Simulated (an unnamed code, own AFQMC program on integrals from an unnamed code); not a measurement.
# The carbon atom (triplet): AFQMC on the coupled-cluster ladder, cc-pVQZ

How near does AFQMC come to the top of the ladder for the carbon atom (triplet)?

Computed with the unnamed code, Gaussian basis, and an in-house AFQMC program on its integrals; all values are calculated. Level: cc-pVQZ, frozen cores.

Plan: Full CI; PBE (unrestricted); r2SCAN (unrestricted); PBE0 (unrestricted); B3LYP (unrestricted); wB97M-V (unrestricted); B2PLYP (unrestricted); CCSD(T) on UHF; Full CI; Full CI (quintet); CCSDT(Q) on UHF; Phaseless AFQMC, CISD trial on UHF; Phaseless AFQMC, single-determinant trial on UHF; Free-projection AFQMC, CISD trial on UHF.

## Step 1: The atom

A free atom, in its lowest state of this spin that the program finds.

1 atom, charge 0, spin multiplicity 3.

## Step 2: Full CI

The input, in.yaml:

```yaml
crystal:
  periodic: [false, false, false]
  atoms:
    - {symbol: C, position_ang: [0.000000, 0.000000, 0.000000]}
basis:
  gaussian: {orbitals: cc-pVQZ}
magnetization: {spin_polarized: false, initial_magnetization: 2}
correlation: {method: fci, electrons: outside_noble_gas}
```

Started as:

```
$ dft run in.yaml --threads 1 --pin off --events-out ev --progress --plain --max-ram 24576MiB --backend cuda --devices 0, --max-vram 18GiB
```

Standard output:

```text
Functional definition: HF
  name "HF"
  cite "Fock, Z. Phys. 61, 126 (1930) doi:10.1007/BF01340294"
  parent pbe
  exchange = exact_x
  correlation = 0
562 factors; integrals over basis functions are off by at most 1.7e-8 eV
mean field evaluation 1: about -1024.8156 eV, gradient 7.0e0 eV
mean field evaluation 2: about -1024.8156 eV, gradient 7.0e0 eV
mean field evaluation 4: about -1025.5433 eV, gradient 1.3e0 eV
mean field evaluation 8: about -1025.5508 eV, gradient 6.5e-4 eV
mean field evaluation 16: about -1025.5508 eV, gradient 2.1e-4 eV
mean field evaluation 32: about -1025.5508 eV, gradient 2.8e-6 eV
mean field -1025.55084475 eV, -37.6882984013 hartree, gradient 3.3e-6 eV, S^2 2.000000; 3 other end points of the search recorded, 0 dependent functions left out
1 core orbitals not correlated: weight in the atoms' cores, before any rotation towards them, 1.000 or more for the frozen orbitals, at most 0.000 for the correlated occupied ones
reference -1025.55084475 eV, -37.6882984013 hartree; 3, 1 occupied and 51, 53 virtual orbitals, 562 factors
state -1028.23523204 eV, -37.7869478144 hartree
Total energy: -1028.23523204 eV, -37.7869478144 hartree
```

Wall time 9 s (1 × NVIDIA H100 80GB HBM3 with 1 thread of AMD EPYC 7R13 (Zen 3), shared host).

From the report: 255,340 determinants, symmetry B2g.

## Step 3: PBE (unrestricted)

The input, in.yaml:

```yaml
crystal:
  periodic: [false, false, false]
  atoms:
    - {symbol: C, position_ang: [0.000000, 0.000000, 0.000000]}
basis:
  gaussian: {orbitals: cc-pVQZ}
magnetization: {spin_polarized: true, initial_magnetization: 2}
hamiltonian: {xc: {name: PBE}}
output: {orbitals: {seedname: orbitals}}
```

Started as:

```
$ dft run in.yaml --threads 1 --pin off --events-out ev --progress --plain --max-ram 8192MiB --backend cpu
```

Standard output:

```text
Functional definition: PBE
  name "PBE"
  cite "Perdew, Burke & Ernzerhof, Phys. Rev. Lett. 77, 3865 (1996) doi:10.1103/PhysRevLett.77.3865"
  parent pbe
  parameter kappa = 0.804
  parameter beta = 0.06672455060314922
  exchange = pbe_x(kappa = kappa, mu = beta*pi^2/3)
  correlation = pbe_c(beta = beta)
172 factors; their error is unknown
mean field evaluation 1: about -1028.2497 eV, gradient 6.7e0 eV
mean field evaluation 2: about -1028.3835 eV, gradient 4.7e0 eV
mean field evaluation 4: about -1028.5153 eV, gradient 2.3e-2 eV
mean field evaluation 8: about -1028.5133 eV, gradient 1.6e-4 eV
mean field evaluation 16: about -1028.5133 eV, gradient 6.5e-4 eV
mean field evaluation 32: about -1028.5133 eV, gradient 1.1e-5 eV
mean field -1028.51328456 eV, -37.7971660562 hartree, gradient 9.1e-6 eV, S^2 2.002852; 2 other end points of the search recorded, 0 dependent functions left out
reference -1028.51331194 eV, -37.7971670626 hartree; 4, 2 occupied and 51, 53 virtual orbitals, 172 factors
Total energy: -1028.51331194 eV, -37.7971670626 hartree
```

Run time: 0.54 s. Hardware: 1 thread of AMD EPYC 7R13 (Zen 3), shared host.

From the report: ⟨S²⟩ of the determinant 2.003 (pure triplet: 2.00).

## Step 4: r2SCAN (unrestricted)

in.yaml: that of step 3 with these lines changed.

```diff
@@ -7,3 +7,2 @@
 magnetization: {spin_polarized: true, initial_magnetization: 2}
-hamiltonian: {xc: {name: PBE}}
-output: {orbitals: {seedname: orbitals}}
+hamiltonian: {xc: {name: r2SCAN}}
```

The command is unchanged.

Standard output:

```text
Functional definition: r2SCAN
  name "r2SCAN"
  cite "Furness, Kaplan, Ning, Perdew & Sun, J. Phys. Chem. Lett. 11, 8208 (2020) doi:10.1021/acs.jpclett.0c02405"
  cite "Furness, Kaplan, Ning, Perdew & Sun, J. Phys. Chem. Lett. 11, 9248 (2020) doi:10.1021/acs.jpclett.0c03077"
  parent r2scan
  parameter k0 = 0.174
  parameter k1 = 0.065
  parameter a1 = 4.9479
  exchange = r2scan_x(k0 = k0, k1 = k1, a1 = a1)
  correlation = r2scan_c
172 factors; their error is unknown
mean field evaluation 1: about -1029.3382 eV, gradient 6.3e0 eV
mean field evaluation 2: about -1029.4873 eV, gradient 2.5e0 eV
mean field evaluation 4: about -1029.5214 eV, gradient 2.9e-2 eV
mean field evaluation 8: about -1029.5191 eV, gradient 5.9e-4 eV
mean field evaluation 16: about -1029.5191 eV, gradient 2.9e-2 eV
mean field evaluation 32: about -1029.5191 eV, gradient 4.3e-2 eV
mean field -1029.51915040 eV, -37.8341309442 hartree, gradient 1.1e-5 eV, S^2 2.006434; 3 other end points of the search recorded, 0 dependent functions left out
reference -1029.51915881 eV, -37.8341312529 hartree; 4, 2 occupied and 51, 53 virtual orbitals, 172 factors
Total energy: -1029.51915881 eV, -37.8341312529 hartree
```

It took 1.1 s on 1 thread of AMD EPYC 7R13 (Zen 3), shared host.

From the report: ⟨S²⟩ of the determinant 2.006 (pure triplet: 2.00).

## Step 5: PBE0 (unrestricted)

in.yaml: that of step 4 with these lines changed.

```diff
@@ -7,2 +7,3 @@
 magnetization: {spin_polarized: true, initial_magnetization: 2}
-hamiltonian: {xc: {name: r2SCAN}}
+hamiltonian: {xc: {name: PBE0}}
+output: {orbitals: {seedname: orbitals}}
```

Same command.

Standard output:

```text
Functional definition: PBE0
  name "PBE0"
  cite "Adamo & Barone, J. Chem. Phys. 110, 6158 (1999) doi:10.1063/1.478522"
  cite "Perdew, Burke & Ernzerhof, Phys. Rev. Lett. 77, 3865 (1996) doi:10.1103/PhysRevLett.77.3865"
  parent pbe
  parameter a = 0.25
  parameter kappa = 0.804
  parameter beta = 0.06672455060314922
  exchange = (1 - a)*pbe_x(kappa = kappa, mu = beta*pi^2/3) + a*exact_x
  correlation = pbe_c(beta = beta)
183 factors; their error is unknown
mean field evaluation 1: about -1028.6482 eV, gradient 4.9e0 eV
mean field evaluation 2: about -1028.7529 eV, gradient 1.6e0 eV
mean field evaluation 4: about -1028.7670 eV, gradient 1.6e-2 eV
mean field evaluation 8: about -1028.7653 eV, gradient 1.8e-4 eV
mean field -1028.76528976 eV, -37.8064270766 hartree, gradient 1.6e-5 eV, S^2 2.003750; 0 other end points of the search recorded, 0 dependent functions left out
reference -1028.76530966 eV, -37.8064278079 hartree; 4, 2 occupied and 51, 53 virtual orbitals, 183 factors
Total energy: -1028.76530966 eV, -37.8064278079 hartree
```

It took 0.31 s on 1 thread of AMD EPYC 7R13 (Zen 3), shared host.

From the report: ⟨S²⟩ of the determinant 2.004 (pure triplet: 2.00).

## Step 6: B3LYP (unrestricted)

in.yaml: that of step 5 with these lines changed.

```diff
@@ -7,3 +7,2 @@
 magnetization: {spin_polarized: true, initial_magnetization: 2}
-hamiltonian: {xc: {name: PBE0}}
-output: {orbitals: {seedname: orbitals}}
+hamiltonian: {xc: {name: B3LYP}}
```

Same command.

Standard output:

```text
Functional definition: B3LYP
  name "B3LYP"
  cite "Stephens, Devlin, Chabalowski & Frisch, J. Phys. Chem. 98, 11623 (1994) doi:10.1021/j100096a001"
  cite "Becke, Phys. Rev. A 38, 3098 (1988) doi:10.1103/PhysRevA.38.3098"
  cite "Lee, Yang & Parr, Phys. Rev. B 37, 785 (1988) doi:10.1103/PhysRevB.37.785"
  cite "Vosko, Wilk & Nusair, Can. J. Phys. 58, 1200 (1980) doi:10.1139/p80-159"
  parameter a0 = 0.2
  parameter ax = 0.72
  parameter ac = 0.81
  exchange = (1 - a0 - ax)*slater_x + ax*b88_x + a0*exact_x
  correlation = (1 - ac)*vwn_rpa_c + ac*lyp_c
172 factors; their error is unknown
mean field evaluation 1: about -1030.0944 eV, gradient 5.4e0 eV
mean field evaluation 2: about -1030.2090 eV, gradient 2.4e0 eV
mean field evaluation 4: about -1030.2405 eV, gradient 1.4e-2 eV
mean field evaluation 8: about -1030.2390 eV, gradient 1.4e-4 eV
mean field -1030.23900946 eV, -37.8605852765 hartree, gradient 1.3e-5 eV, S^2 2.003644; 0 other end points of the search recorded, 0 dependent functions left out
reference -1030.23916641 eV, -37.8605910446 hartree; 4, 2 occupied and 51, 53 virtual orbitals, 172 factors
Total energy: -1030.23916641 eV, -37.8605910446 hartree
```

It took 0.3 s on 1 thread of AMD EPYC 7R13 (Zen 3), shared host.

From the report: ⟨S²⟩ of the determinant 2.004 (pure triplet: 2.00).

## Step 7: wB97M-V (unrestricted)

in.yaml: that of step 6 with these lines changed.

```diff
@@ -7,2 +7,3 @@
 magnetization: {spin_polarized: true, initial_magnetization: 2}
-hamiltonian: {xc: {name: B3LYP}}
+hamiltonian: {xc: {name: wB97M-V}}
+output: {orbitals: {seedname: orbitals}}
```

Same command.

Standard output, cut to the lines that bear on the results:

```text
Functional definition: wB97M-V
  name "wB97M-V"
  cite "Mardirossian & Head-Gordon, J. Chem. Phys. 144, 214110 (2016) doi:10.1063/1.4952647"
  cite "Becke, J. Chem. Phys. 107, 8554 (1997) doi:10.1063/1.475007"
  cite "Vydrov & Van Voorhis, J. Chem. Phys. 133, 244103 (2010) doi:10.1063/1.3521275"
  # Of w^i u^j: cxij and so on, Table III.
[...]
  gx(w, u) = 1 - cx + cx01*u + cx10*w
  gss(w, u) = css00 + css04*u^4 + css10*w + css20*w^2 + css43*w^4*u^3
  gos(w, u) = cos00 + cos10*w + (cos20 + cos21*u)*w^2 + (cos60 + cos61*u)*w^6
[...]
      + integral(e_c_pw_mod_opposite_spin*gos(b97_w_opposite, b97_u_opposite)) + vv10(b, c)
172 factors; their error is unknown
39 factors; integrals over basis functions are off by at most 9.5e-5 eV
[...]
mean field -1029.88411301 eV, -37.8475430725 hartree, gradient 6.3e-5 eV, S^2 2.002161; 0 other end points of the search recorded, 0 dependent functions left out
reference -1029.88413726 eV, -37.8475439638 hartree; 4, 2 occupied and 51, 53 virtual orbitals, 172 factors
Total energy: -1029.88413726 eV, -37.8475439638 hartree
```

Wall time 0.61 s (1 thread of AMD EPYC 7R13 (Zen 3), shared host).

From the report: ⟨S²⟩ of the determinant 2.002 (pure triplet: 2.00).

## Step 8: B2PLYP (unrestricted)

The input, in.yaml:

```yaml
crystal:
  periodic: [false, false, false]
  atoms:
    - {symbol: C, position_ang: [0.000000, 0.000000, 0.000000]}
basis:
  gaussian: {orbitals: cc-pVQZ}
magnetization: {spin_polarized: true, initial_magnetization: 2}
hamiltonian: {xc: {name: B2PLYP}}
correlation: {electrons: outside_noble_gas}
```

The command is unchanged.

Standard output, cut to the lines that bear on the results:

```text
Functional definition: B2PLYP
  name "B2PLYP"
  cite "Grimme, J. Chem. Phys. 124, 034108 (2006) doi:10.1063/1.2148954"
  cite "Becke, Phys. Rev. A 38, 3098 (1988) doi:10.1103/PhysRevA.38.3098"
  cite "Lee, Yang & Parr, Phys. Rev. B 37, 785 (1988) doi:10.1103/PhysRevB.37.785"
[...]
324 factors; integrals over basis functions are off by at most 1.9e-4 eV
[...]
mean field -1028.74956363 eV, -37.8058491519 hartree, gradient 3.8e-6 eV, S^2 2.005645; 0 other end points of the search recorded, 0 dependent functions left out
1 core orbitals not correlated: weight in the atoms' cores, before any rotation towards them, 1.000 or more for the frozen orbitals, at most 0.000 for the correlated occupied ones
reference -1028.74966047 eV, -37.8058527106 hartree; 3, 1 occupied and 51, 53 virtual orbitals, 324 factors
second order -2.40391202 eV of doubles, -0.00000000 eV of singles
Total energy: -1029.39871671 eV, -37.8297050876 hartree
```

Wall time 0.42 s (1 thread of AMD EPYC 7R13 (Zen 3), shared host).

From the report: ⟨S²⟩ of the determinant 2.006 (pure triplet: 2.00).

## Step 9: CCSD(T) on UHF

The input, in.yaml:

```yaml
crystal:
  periodic: [false, false, false]
  atoms:
    - {symbol: C, position_ang: [0.000000, 0.000000, 0.000000]}
basis:
  gaussian: {orbitals: cc-pVQZ}
magnetization: {spin_polarized: true, initial_magnetization: 2}
correlation: {method: ccsd_t, electrons: outside_noble_gas, hamiltonian_folder: ham}
```

Started as:

```
$ dft run in.yaml --threads 1 --pin off --events-out ev --progress --plain --max-ram 24576MiB --backend cuda --devices 0, --max-vram 18GiB
```

Standard output, cut to the lines that bear on the results:

```text
Functional definition: HF
  name "HF"
  cite "Fock, Z. Phys. 61, 126 (1930) doi:10.1007/BF01340294"
  parent pbe
[...]
324 factors; integrals over basis functions are off by at most 1.9e-4 eV
[...]
mean field -1025.68715786 eV, -37.6933078157 hartree, gradient 1.3e-6 eV, S^2 2.010129; 4 other end points of the search recorded, 0 dependent functions left out
1 core orbitals not correlated: weight in the atoms' cores, before any rotation towards them, 1.000 or more for the frozen orbitals, at most 0.000 for the correlated occupied ones
reference -1025.68715786 eV, -37.6933078157 hartree; 3, 1 occupied and 51, 53 virtual orbitals, 324 factors
second order -1.96071783 eV of doubles, -0.00000000 eV of singles
cycle   1  -2.29120216 eV  change   -3.3e-1 eV  update   4.5e-2
[...]
cycle   8  -2.47277911 eV  change    3.8e-6 eV  update   1.4e-6
perturbative correction -0.06419424 eV, -0.0023590950 hartree
Total energy: -1028.22413121 eV, -37.7865398668 hartree
```

It took 3.6 s on 1 × NVIDIA H100 80GB HBM3 with 1 thread of AMD EPYC 7R13 (Zen 3), shared host.

From the report: ⟨S²⟩ of the determinant 2.010 (pure triplet: 2.00); correlation -2.5370 eV; T1 0.009; largest double amplitude 0.10.

This run also writes the integrals to the folder ham.

## Step 10: Full CI

The input, in.yaml:

```yaml
hamiltonian:
  integrals:
    folder: ../ham
correlation: {method: fci}
```

Same command.

Standard output:

```text
Functional definition: HF
  name "HF"
  cite "Fock, Z. Phys. 61, 126 (1930) doi:10.1007/BF01340294"
  parent pbe
  exchange = exact_x
  correlation = 0
reference -1025.68715786 eV, -37.6933078157 hartree; 3, 1 occupied and 51, 53 virtual orbitals, 324 factors
state -1028.23807039 eV, -37.7870521220 hartree
Total energy: -1028.23807039 eV, -37.7870521220 hartree
```

Wall time 12 s (1 × NVIDIA H100 80GB HBM3 with 1 thread of AMD EPYC 7R13 (Zen 3), shared host).

From the report: 167,280 determinants.

(Part 1 of 2 ends here.)
